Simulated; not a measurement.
# SiO2: element swaps in one structure, part 3 of 3

What happens to the structure of SiO2 under O → S, Si → Pb? Each swap replaces an element on all its sites; cell and atoms are relaxed again.

DFT r2SCAN, scalar-relativistic, plane waves, PAW. Earlier steps stand in the parts before.

### 5 The relaxation (PbS2)

input.yaml

```yaml
crystal:
  lattice:
    - [6.5845112044, 0.0, 0.0]
    - [-3.2922556022, 5.7023539745, 0.0]
    - [0.0, 0.0, 13.1408788698]
  atoms:
    - { symbol: Pb, position: [0.6666666667, 0.3333333333, 0.9384786561] }
    - { symbol: Pb, position: [0.6666666667, 0.3333333333, 0.5615213439] }
    - { symbol: Pb, position: [0.3333333333, 0.6666666667, 0.0615213439] }
    - { symbol: Pb, position: [0.3333333333, 0.6666666667, 0.4384786561] }
    - { symbol: S, position: [0.0, 0.2763097929, 0.0] }
    - { symbol: S, position: [0.2763097929, 0.2763097929, 0.5] }
    - { symbol: S, position: [0.7236902071, 0.0, 0.5] }
    - { symbol: S, position: [0.7236902071, 0.7236902071, 0.0] }
    - { symbol: S, position: [0.0, 0.7236902071, 0.5] }
    - { symbol: S, position: [0.6666666667, 0.3333333333, 0.75] }
    - { symbol: S, position: [0.3333333333, 0.6666666667, 0.25] }
    - { symbol: S, position: [0.2763097929, 0.0, 0.0] }
basis:
  ecutwfc: 500
kpoints:
  mp_grid: { grid: [6, 6, 4] }
hamiltonian:
  xc: r2scan
scf:
  occupations: { method: gaussian, width: 0.1 }
output:
  forces: true
  stress: true
  eigenvalues: true
  write_density: true
  write_potential: true
  elf: true
  volumetric_format: npy
relax:
  adjacent_minimum: "off"
  f_tol: 0.01
  max_steps: 60
  cell: { stress_tol: 0.1 }
```

Command:

```bash
$ dft run input.yaml --threads 2 --pin off --max-ram 5120MiB --backend cpu --events-out ev --progress --plain --runs-dir out
```

What it wrote:

```text
Warning: RAYON_NUM_THREADS=2 ignored (pool sized by the plan → 2); use --threads N
Engine: dft, aarch64-unknown-linux-gnu
Pseudopotentials: kind: paw
Pseudopotential: Pb, paw, valence charge 14, recommended cutoff 500 eV (meta_gga), Pb.paw
Pseudopotential: S, paw, valence charge 6, recommended cutoff 500 eV (meta_gga), S.paw
Functional definition: r2SCAN
  parameter k0 = 0.174
  parameter k1 = 0.065
  parameter a1 = 4.9479
  exchange = r2scan_x(k0 = k0, k1 = k1, a1 = a1)
  correlation = r2scan_c
Crystal: 12 atoms, lattice volume = 493.403 Å³
Basis set: ecut = 500 eV, 12455 PW (Γ), exchange–correlation on 200×200×384 points (64 copies of the dense FFT grid, shifted against one another)
Bands: 64, of which v1, the nominal top of the filled ones, is band 52 counted from 1 (51 counted from 0)
Symmetry: 12 space group operations
Space group: P6322 (ITA 182), of the structure as read, at distance tolerance 7.9e-5 Å
k-points: 21 of 144 (time reversal used)
Non-local potential: Pb, projectors of the file, l = 0: 2, l = 1: 2, l = 2: 2, l = 3: 2
Non-local potential: S, projectors of the file, l = 0: 2, l = 1: 2, l = 2: 2
PAW form: soft (Blöchl's): semilocal exchange-correlation on the pseudo side does not see the compensation charge
PAW frozen core: Pb, regenerated for the run's functional (the file was generated under x = pbe(κ = 0.804, μ = 0.2195149727645171), c = pbe(β = 0.06672455060314922))
PAW frozen core: S, regenerated for the run's functional (the file was generated under x = pbe(κ = 0.804, μ = 0.2195149727645171), c = pbe(β = 0.06672455060314922))
PAW one-centre angular grid: Pb, 590 points (default); XC on 160 Gauss nodes
PAW one-centre angular grid: S, 302 points (default); XC on 160 Gauss nodes
Initial density: superposition of atomic densities (neutral atoms: chi_scale 0, normalization atom), corrected by the library's trained network
Initial wavefunctions: pseudopotential atomic-orbital guess
Functional: x = r2scan, c = r2scan; τ floored in thin density (d = 2e-4 eV/Å³)
SCF iter   1: F=—  HF=-54928.100048 eV  |F-HF|=—  |Δ(HF+E_count)|=         —  Δρ=6.60e-3  dr2=3.75e-1  dr2_τ=7.11e-2  ethr=1.77e-3  ⟨swp⟩=8.0  Hψ=6383  notcnv=0  defer=40
preconditioner: auto → LDOS  [insulator: Δε(μ)=0.245 eV  Ē_g=13.615 eV  σ=0.100 eV  W_gap=0.69  n_scr=68 (ndim 8)  ℏωp=17.0 eV  f_vac=0.301  D(μ)=0.95/eV (n_scr^D=2)  ε∞_Penn≈2.6  β→1.0]
SCF iter   2: F=—  HF=-54928.149254 eV  |F-HF|=—  |Δ(HF+E_count)|=   4.92e-2  Δρ=5.23e-3  dr2=3.66e-1  dr2_τ=1.64e-2  ethr=3.61e-4  ⟨swp⟩=3.0  Hψ=2758  notcnv=0  defer=146
SCF iter   3: F=—  HF=-54928.071017 eV  |F-HF|=—  |Δ(HF+E_count)|=   7.82e-2  Δρ=7.33e-4  dr2=7.48e-3  dr2_τ=3.17e-4  ethr=3.51e-4  ⟨swp⟩=2.2  Hψ=1737  notcnv=0  defer=146
SCF iter   4: F=—  HF=-54928.071277 eV  |F-HF|=—  |Δ(HF+E_count)|=   2.60e-4  Δρ=3.62e-4  dr2=8.97e-4  dr2_τ=2.80e-5  ethr=7.19e-6  ⟨swp⟩=2.4  Hψ=2373  notcnv=0  defer=142
SCF iter   5: F=—  HF=-54928.071106 eV  |F-HF|=—  |Δ(HF+E_count)|=   1.71e-4  Δρ=1.14e-4  dr2=6.75e-5  dr2_τ=2.73e-6  ethr=8.62e-7  ⟨swp⟩=2.4  Hψ=1921  notcnv=0  defer=142
SCF iter   6: F=—  HF=-54928.071174 eV  |F-HF|=—  |Δ(HF+E_count)|=   6.80e-5  Δρ=5.28e-5  dr2=2.62e-5  dr2_τ=8.70e-7  ethr=6.49e-8  ⟨swp⟩=2.0  Hψ=2298  notcnv=0  defer=142
SCF iter   7: F=—  HF=-54928.071175 eV  |F-HF|=—  |Δ(HF+E_count)|=   8.73e-7  Δρ=1.47e-5  dr2=1.06e-6  dr2_τ=5.96e-8  ethr=2.52e-8  ⟨swp⟩=2.0  Hψ=1752  notcnv=0  defer=142
SCF iter   8: F=-54928.071175 eV  HF=-54928.071175 eV  |F-HF|=1.83e-8  |Δ(HF+E_count)|=   3.26e-7  Δρ=1.96e-6  dr2=1.88e-8  dr2_τ=2.75e-9  ethr=9.62e-11  ⟨swp⟩=17.5  Hψ=12916  notcnv=0
SCF 1 converged in 8 iterations: F = -54928.071175 eV  dr2 = 1.88e-8
relax step   1: F+E_penalty+E_count = -54928.07117539 eV  Δ(F+E_penalty+E_count) = +0.000e0 eV  max|allowed force component| = 3.676e-2 eV/Å  Δτ_max = 0.0000 Å  P = -0.040 GPa  Ω = 493.403 Å³  (8 SCF iters, dr2 threshold 1.00e-7 eV, accepted)
[... 13 lines left out ...]
relax step   2: F+E_penalty+E_count = -54928.07177586 eV  Δ(F+E_penalty+E_count) = -6.005e-4 eV  max|allowed force component| = 1.954e-2 eV/Å  Δτ_max = 0.0082 Å  P = +0.019 GPa  Ω = 491.064 Å³  energy of the carried Pulay correction = +1.253e-4 eV  (6 SCF iters, dr2 threshold 8.44e-8 eV, accepted)
[... 11 lines left out ...]
relax step   3: F+E_penalty+E_count = -54928.07190531 eV  Δ(F+E_penalty+E_count) = -1.295e-4 eV  max|allowed force component| = 1.030e-3 eV/Å  Δτ_max = 0.0029 Å  P = -0.003 GPa  Ω = 491.848 Å³  energy of the carried Pulay correction = +8.322e-5 eV  (6 SCF iters, dr2 threshold 2.39e-8 eV, accepted)
[... 11 lines left out ...]
relax step   4: F+E_penalty+E_count = -54928.07182291 eV  Δ(F+E_penalty+E_count) = +8.240e-5 eV  max|allowed force component| = 1.039e-3 eV/Å  Δτ_max = 0.0000 Å  P = -0.003 GPa  Ω = 491.848 Å³  stress off target by 9.85e-3 GPa  SCF on the basis re-selected at this cell (its energy is not comparable with the rows above)  (5 SCF iters)
basis re-selected at this cell: Δ(F+E_penalty+E_count) = +8.240e-5 eV, ΔP = -0.000 GPa vs the last step (what re-selecting the basis moved, of the pressure what is left beyond the Pulay correction that the steps carried, after the strain that the cell walked since its last selection, with what the two solves' SCF thresholds leave and, on support functions, any second-order correction that the steps lacked; it is no measure of the basis error at this ecutwfc). The dense FFT grid was sized anew with the basis: this SCF ran on 48×48×96 points, the steps before it on 50×50×96, so part of this shift can come from that change (see relax.cell in the input reference). This SCF's stress stands 9.85e-3 GPa from its target on what of the cell is left free (relax.cell.stress_tol is 1.00e-1 GPa) and its largest allowed force component is 1.04e-3 eV/Å (relax.f_tol is 1.00e-2 eV/Å): within both
WARN: The input density's exchange-correlation potential varies sharply where the density is thin. Do not read a vacuum level from v_tot or v_xc, or from such a field of the output density. On a cell that repeats whose density bears no net charge and no dipole along the vacuum's axis use v_es (v_loc + v_h of the components); under efield.dipole_correction with no amplitude use v_es + v_field, which holds any external_charges[].barrier, or the levels of the report's work_function block, which leave it out; under a non-zero efield.amplitude the vacuum is tilted and has no level; on a cell that repeats and bears such a dipole with no correction it is tilted too, and efield.dipole_correction with no amplitude gives each side of its ramp a level where efield: is served; in a cell that repeats whose density bears a net charge (total_charge, or a fill off its count) it is curved and has none; of a slab under crystal.periodic whose density bears no net charge use v_es, which has a level on each side, short of where the two are joined; of another it falls or rises all the way out and has none; of a slab beside external_charges read slab_vacuum_level instead, which it has where they leave it neutral. The grid or the basis barely resolves most such structure, and the values can differ between equally converged runs; as a rule a tighter scf.convergence.dr2_threshold does not remove it. Where the density itself ripples (under the LDA too) a higher basis.ecutwfc lessens it. The files hold the spikes' plane waves up to the density's cutoff. Files: v_tot and the like, and their columns of v_z.tsv (output.write_potential); v_xc and the like, and their columns of v_comp_z.tsv (output.write_potential_components); where files of the output density stand in their place, no point of their own thin density is over the threshold below, and this is of outcome.potential() and, of a run that writes arrays (npy), the arrays of these names. Measured: with its Gaussian average of σ = 0.25 Å subtracted twice, the exchange-correlation potential is over 0.1 eV at 3930 of the grid points where the equally averaged density (valence and model cores) is under 1e-3 e/Å³, and 2.85 eV at the most among them, at an averaged density of 4.3e-4 e/Å³. See output.write_potential in the manual, Limitations
SCF converged after 5 iterations
Free energy (F): -54928.071823 eV
Harris-Foulkes:  -54928.071823 eV  (|F-HF|=8.73e-11)
Internal energy: -54928.062997 eV  (E = F + TS)
E sigma→0 (E₀):  -54928.067410 eV
Entropy (-TS):   -0.008826 eV (-0.735 meV/atom)
Fermi energy:    1.097824 eV
--- Per-component energies (eV) ---
  E_band       = -904.550489
  E_kinetic    = 1995.128984
  E_local      = -9927.779236  (includes V_loc(G=0)·N_el)
  E_nonlocal   = 1641.268102
  E_hartree    = 4037.403891
  E_xc         = -1545.141248
  E_vxc        = -1309.870585  (∫ρ·V_xc dr)
  E_paw        = -46637.700679  (= ΣΔE_a)
  E_vpaw       = -1456.955848  (= ΣTr[D̂ρ^β])
  E_aug_tail   = 0.000086  (compensation charges beyond the density's cutoff)
  E_vtau       = 78.850244  (kinetic-family band-sum trace: ∫τ·v_τ [+ j·A + Jᵃ·Aᵃ] dr)
  E_ewald      = -4494.226773
  E_core_change = 2.983876  (= ΣΔE_core)
  E_smearing   = -0.008826  (= −TS)
  E_closure    = -0.000000  (closes the sum)
  Σ components = -54928.071823   (vs F -54928.071823, Δ=0.00e0)
--- Forces (eV/Å), atoms counted from 1 ---
  atom   1  Pb    -0.00000000    -0.00000000     0.00011848
  atom   2  Pb     0.00000000    -0.00000000    -0.00011848
  atom   3  Pb    -0.00000000    -0.00000000    -0.00011848
  atom   4  Pb     0.00000000     0.00000000     0.00011848
  atom   5  S     -0.00051950     0.00089980     0.00000000
  atom   6  S      0.00051950     0.00089980     0.00000000
  atom   7  S     -0.00103900     0.00000000    -0.00000000
  atom   8  S     -0.00051950    -0.00089980     0.00000000
  atom   9  S      0.00051950    -0.00089980     0.00000000
  atom  10  S      0.00000000    -0.00000000    -0.00000000
  atom  11  S      0.00000000     0.00000000    -0.00000000
  atom  12  S      0.00103900     0.00000000    -0.00000000
  max |Σ_I F_I| component: 9.69e-17 eV/Å
--- Stress (GPa, compression-positive) ---
        0.000971       0.000000       0.000000
        0.000000       0.000971       0.000000
        0.000000       0.000000      -0.009853
  P = ⅓ Tr σ = -0.0026 GPa (-0.026 kbar)
--- Band table (eV; the first three rows and the last of 21) ---
  k-point 0: bands = ["-16.3572", "-16.3558", "-16.3558", "-16.3557", "-16.3557", "-16.3210", "-16.2835", "-16.2412", "-16.1940", "-16.1940", "-16.1938", "-16.1938", "-16.0984", "-16.0984", "-16.0974", "-16.0974", "-16.0615", "-16.0615", "-16.0601", "-16.0601", "-12.6844", "-12.5367", "-10.7183", "-10.7183", "-10.7179", "-10.7179", "-10.7136", "-10.2098", "-7.8892", "-6.5538", "-6.1973", "-5.1513", "-2.9722", "-2.9722", "-2.9446", "-2.9446", "-2.1697", "-2.1272", "-0.8732", "-0.3067", "-0.3067", "-0.1303", "-0.1303", "-0.1224", "0.3492", "0.4861", "0.4861", "0.6254", "0.6254", "0.9419", "0.9419", "0.9845", "0.9845", "1.9958", "2.6250", "4.1431", "5.2133", "5.4027", "5.4027", "6.1752", "6.1752", "6.4105", "6.4963", "7.0579"]
[... 3 lines left out ...]
--- Relaxed structure (3 steps of the walk, 3 accepted, 1 SCFs on fresh bases) ---
  F+E_penalty+E_count = -54928.07182291 eV   max|allowed force component| = 1.039e-3 eV/Å   (the final SCF, on the basis selected at the relaxed cell)
  cell:  # Å, volume = 491.8480 Å³
    - [6.579872485063003, 0.0, -8.024167560817027e-35]
    - [-3.2899362425315015, 5.698336725726804, 1.327759438292926e-34]
    - [-3.202807639763441e-34, 2.135205093175627e-34, 13.117929126265738]
  atoms:
    - { symbol: Pb, position: [0.6666666666666666, 0.3333333333333333, 0.9389245398857836] }
    - { symbol: Pb, position: [0.6666666666666666, 0.3333333333333333, 0.561075460114216] }
    - { symbol: Pb, position: [0.3333333333333333, 0.6666666666666666, 0.06107546011421619] }
    - { symbol: Pb, position: [0.3333333333333333, 0.6666666666666666, 0.4389245398857837] }
    - { symbol: S, position: [-2.7755575615628914e-17, 0.2755054924727916, -1.7876313527632922e-20] }
    - { symbol: S, position: [0.27550549247279166, 0.2755054924727916, 0.4999999999999999] }
    - { symbol: S, position: [0.7244945075272085, -1.901323869638014e-20, 0.4999999999999999] }
    - { symbol: S, position: [0.7244945075272083, 0.7244945075272082, -1.7876313527633075e-20] }
    - { symbol: S, position: [-1.1102230246251565e-16, 0.7244945075272082, 0.4999999999999999] }
    - { symbol: S, position: [0.6666666666666666, 0.3333333333333333, 0.7499999999999999] }
    - { symbol: S, position: [0.3333333333333333, 0.6666666666666666, 0.24999999999999994] }
    - { symbol: S, position: [0.27550549247279166, -1.901323869638014e-20, -1.7876313527633036e-20] }
```

It took 5.8 min on 2 threads of Arm Neoverse V1, shared host; peak memory 1.8 GiB.

Relaxation path:

```
step  energy from step 1 (eV/cell)  largest force component (eV/Å)  pressure (GPa)  volume (Å³)
   1                        0.0000                          0.0368           -0.04       493.40
   2                       -0.0006                          0.0195            0.02       491.06
   3                       -0.0007                          0.0010            0.00       491.85
   4                       -0.0006                          0.0010            0.00       491.85
```

Step 1 is the start. Step 4 repeats the geometry before it on a plane-wave basis chosen anew for that cell, so its energy need not be comparable with the rows above.

|  | before | after | change |
| --- | --- | --- | --- |
| a (Å) | 6.585 | 6.580 | -0.1 % |
| b (Å) | 6.585 | 6.580 | -0.1 % |
| c (Å) | 13.141 | 13.118 | -0.2 % |
| volume (Å³/atom) | 41.12 | 40.99 | -0.3 % |
| shortest distance (Å) | 2.477 | 2.478 | +0.1 % |
| space group (0.01 Å) | P6_322 | P6_322 | same |

Forces and stress were held to the start's 12 operations: a distortion of lower symmetry was not tested.

Density in a lattice plane of the grid's cell (edges 6.58 and 13.12 Å, at 0.333 of the third edge), which holds Pb and S.

Ten even steps from '0' (0.00 e/Å³) to '9' (9.50 e/Å³):
```
000000039300
000000024100
000000000000
000000001000
000000010100
000000001000
000000000000
000000014200
000000039300
000100001000
000000000000
000000000000
000000000000
000000000000
000000000000
000000000000
000000000000
000000000000
000000000000
010000001000
```
Columns run along the first of these edges and rows up along the second, over one cell in 12 and 20 even steps from the bottom left corner. Atoms in the plane (fractional): Pb at (0.67, 0.94), Pb at (0.67, 0.56), S at (0.67, 0.75).

ELF in the same plane.

Ten even steps from '0' (0.00) to '9' (0.91):
```
999301310138
787101331323
021000233310
000005887873
200027980897
000003787885
001200133320
017873231331
039998310131
038528434420
016998522100
002676300000
000000000000
011000000000
245420000000
001100000000
000000000000
762000000036
986100012258
268300244348
```
Columns run along the first of these edges and rows up along the second, over one cell in 12 and 20 even steps from the bottom left corner. Atoms in the plane (fractional): Pb at (0.67, 0.94), Pb at (0.67, 0.56), S at (0.67, 0.75).

Both are smooth fields of the valence electrons: close to the nuclei they are not physical.

The highest ELF values outside the cores: 0.94 beside S, off the lines to its neighbours, 0.9 Å from S.

### 6 Side by side

Lengths are those of the vectors of the cell that was run:

```csv
swap,formula,volume (Å³/atom),a (Å),b (Å),c (Å),gap (eV),space group,ΔH_f (eV/atom)
none,SiO2,15.68,5.036,5.036,8.565,6.17 i,P6_322 (182),-3.009
"O → S, Si → Pb",PbS2,40.99,6.580,6.580,13.118,metal,P6_322 (182),0.157
```

Lengths are those of the computed cell. Gaps are Kohn-Sham gaps over the whole zone (d direct, i indirect). ΔH_f is taken against the elements in their standard states, computed with the same functional; temperature and zero-point motion are left out.

### 7 What came out

This closing draws on all 3 parts.

```
             quantity                                                value
O → S, Si → Pb (PbS2)  40.99 Å³/atom, gap none (metal), ΔH_f +0.16 eV/atom
```

In words: The volume per atom moves by +161.4 % with O → S, Si → Pb. The start has a gap, but PbS2 comes out metallic at this semilocal level, which can close small gaps. SiO2 has the lowest formation energy in this structure (-3.01 eV/atom). PbS2 lies above the elements, so it would not form from them in this structure. A negative value alone does not show stability: other structures and competing compounds were not computed. Spin-orbit coupling is left out, which matters for the bands of Pb.
